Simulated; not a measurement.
**GaBr: inputs that go wrong**

Aim: try 3 inputs for GaBr as typed, read how each ends, and find what has to change.

Computed with an electronic-structure code, Gaussian basis. Level: the settings change from run to run.

### 1 The geometry

An earlier PBE0-D4 in a triple-zeta def2 set relaxation fixed the geometry.

2 atoms, charge 0, spin multiplicity 1.

Atoms are counted from 1 here; the program's logs count them from 0.

Bond lengths: Ga1–Br2 2.375 Å.

### 2 Input 1

File in.yaml:

```yaml
crystal:
  periodic: [false, false, false]
  atoms:
    - {symbol: Ga, position_ang: [0.000000, -0.000000, 0.013677]}
    - {symbol: Br, position_ang: [-0.000000, 0.000000, 2.388273]}
basis:
  gaussian: {orbitals: def2-TZVPD}
hamiltonian: {xc: {name: HF}}
correlation: {method: mp2, frozen_orbitals: {Ga: 9}}
accuracy: high
output: {forces: true}
```

The run is started by

```console
dft run in.yaml --threads 4 --pin off --events-out ev --progress --plain --max-ram 10444MiB
```

Output:

```text
Functional definition: HF
  name "HF"
  cite "Fock, Z. Phys. 61, 126 (1930) doi:10.1007/BF01340294"
  parent pbe
  exchange = exact_x
  correlation = 0
Error: "frozen_orbitals" has no count for Br
```

Wall time 0.05 s (4 threads of Arm Neoverse V1, shared host).

Diagnosis: The program refused the input. Frozen orbitals are typed for one element alone, and the program wants a count for each. Cure: leave frozen_orbitals out, or give every element a count that its core really has.

### 3 Input 2

File in.yaml:

```yaml
crystal:
  periodic: [false, false, false]
  atoms:
    - {symbol: Ga, position_ang: [0.000000, -0.000000, 0.013677]}
    - {symbol: h, position_ang: [-0.000000, 0.000000, 2.388273]}
basis:
  gaussian: {orbitals: def2-TZVPD, fitting: {mean_field: def2-universal-jkfit}}
hamiltonian: {xc: {name: SPW92}, pseudopotentials: {relativity: none}}
```

The command is unchanged.

Output:

```text
Error: YAML parse error: error: line 5 column 16: `h` is not an element symbol (H … Og, case-exact)
 --> <input>:5:16
  |
3 |   atoms:
4 |     - {symbol: Ga, position_ang: [0.000000, -0.000000, 0.013677]}
5 |     - {symbol: h, position_ang: [-0.000000, 0.000000, 2.388273]}
  |                ^ `h` is not an element symbol (H … Og, case-exact)
6 | basis:
7 |   gaussian: {orbitals: def2-TZVPD, fitting: {mean_field: def2-universal-jkfit}}
  |
```

Wall time 0.05 s (4 threads of Arm Neoverse V1, shared host).

**Diagnosis.** The program refused the input. An element symbol is wrong. Fix: correct the symbol.

### 4 Input 3

File in.yaml:

```yaml
crystal:
  periodic: [false, false, false]
  atoms:
    - {symbol: Ga, position_ang: [0.000000, -0.000000, 0.013677]}
    - {symbol: Br, position_ang: [-0.000000, 0.000000, 2.388273]}
basis:
  gaussian: {orbitals: def2-SVP}
total_charge: 4
hamiltonian: {xc: {name: B3LYP}, dispersion: d3bj}
```

Launched as before.

Output, cut to the lines that bear on the results:

```text
Functional definition: B3LYP
  name "B3LYP"
  cite "Stephens, Devlin, Chabalowski & Frisch, J. Phys. Chem. 98, 11623 (1994) doi:10.1021/j100096a001"
  cite "Becke, Phys. Rev. A 38, 3098 (1988) doi:10.1103/PhysRevA.38.3098"
  cite "Lee, Yang & Parr, Phys. Rev. B 37, 785 (1988) doi:10.1103/PhysRevB.37.785"
  cite "Vosko, Wilk & Nusair, Can. J. Phys. 58, 1200 (1980) doi:10.1139/p80-159"
[...]
622 factors; integrals over basis functions are off by at most 4.9e-4 eV
[...]
mean field -122327.43867384 eV, -4495.4504547477 hartree, gradient 7.0e-6 eV, S^2 0.000000; 2 other end points of the search recorded, 0 dependent functions left out
reference -122327.43888953 eV, -4495.4504626742 hartree; 31, 31 occupied and 33, 33 virtual orbitals, 622 factors
Total energy: -122327.52503337 eV, -4495.4536284019 hartree
```

It took 0.85 s on 4 threads of Arm Neoverse V1, shared host.

**Diagnosis.** It ended without an error, which proves nothing about the input. The charge is far from anything that the molecule holds. It asks for charge +4; the species has 0. Its energy belongs to another ion. To mend it, type the charge that the molecule really has.

### 5 Summary

```
input             level      ended                                                                                    cause    time
    1    MP2/def2-TZVPD    refused  frozen orbitals are typed for one element alone, and the program wants a count for each  0.05 s
    2  SPW92/def2-TZVPD    refused                                                               an element symbol is wrong  0.05 s
    3    B3LYP/def2-SVP  converged                                  the charge is far from anything that the molecule holds  0.85 s
```

In words: 2 refused, 1 converged. A refusal costs next to no computing time. The dangerous case is the input that converges on a wrong geometry, charge, spin, basis or grid: often only a look at the input shows it.
